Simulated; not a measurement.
# ScTaPb2O6: the cost of one run

Method: DFT PBE, scalar-relativistic, plane waves, PAW.

### Step 1. The starting structure

Symmetry: Fm-3m, No. 225, cubic system. The conventional cell has a = 8.211 Å, b = 8.211 Å, c = 8.211 Å, α = 90.00°, β = 90.00°, γ = 90.00°. Sc (site symmetry m-3m) is surrounded by 6 O at 2.10 Å. Around Ta (site symmetry m-3m) lie 6 O at 2.00 Å. Around Pb (site symmetry -43m) lie 12 O at 2.90 Å. O (site symmetry 4mm) has 1 Ta at 2.00 Å and 1 Sc at 2.10 Å as nearest neighbours.

Structure file:

```xyz
10
Lattice="0.0000 4.1053 4.1053 4.1053 0.0000 4.1053 4.1053 4.1053 0.0000" Properties=species:S:1:pos:R:3 pbc="T T T"
Sc    0.0000    0.0000    0.0000
Ta    4.1053    4.1053    4.1053
Pb    2.0526    2.0526    2.0526
Pb    6.1579    6.1579    6.1579
O     4.1053    4.1053    2.1034
O     4.1053    4.1053    6.1071
O     4.1053    6.1071    4.1053
O     4.1053    2.1034    4.1053
O     6.1071    4.1053    4.1053
O     2.1034    4.1053    4.1053
```

Source of the structure: the Materials Project (structure only).

(A quick probe on a coarse mesh, which set the mesh and smearing, is not shown.)

### Step 3. The relaxation

Input file input.yaml:

```yaml
crystal:
  lattice:
    - [0.0, 4.105256, 4.105256]
    - [4.105256, 0.0, 4.105256]
    - [4.105256, 4.105256, 0.0]
  atoms:
    - { symbol: Sc, position: [0.0, 0.0, 0.0] }
    - { symbol: Ta, position: [0.5, 0.5, 0.5] }
    - { symbol: Pb, position: [0.25, 0.25, 0.25] }
    - { symbol: Pb, position: [0.75, 0.75, 0.75] }
    - { symbol: O, position: [0.25618, 0.25618, 0.74382] }
    - { symbol: O, position: [0.74382, 0.74382, 0.25618] }
    - { symbol: O, position: [0.74382, 0.25618, 0.74382] }
    - { symbol: O, position: [0.25618, 0.74382, 0.25618] }
    - { symbol: O, position: [0.25618, 0.74382, 0.74382] }
    - { symbol: O, position: [0.74382, 0.25618, 0.25618] }
basis:
  ecutwfc: 420
kpoints:
  mp_grid: { grid: [2, 2, 2] }
hamiltonian:
  xc: pbe
scf:
  occupations: { method: gaussian, width: 0.02 }
output:
  forces: true
  stress: true
  eigenvalues: true
  write_density: true
  write_potential: true
  elf: true
  volumetric_format: npy
relax:
  adjacent_minimum: "off"
  f_tol: 0.005
  max_steps: 80
  cell: { stress_tol: 0.05 }
```

Launch:

```bash
$ dft run input.yaml --threads 1 --pin off --max-ram 2560MiB --backend cpu --events-out ev --progress --plain --runs-dir out
```

Q: Estimate wall time and peak memory on 1 thread of Arm Neoverse V1, shared host.

About 9.4 s, with a peak of 0.41 GiB.
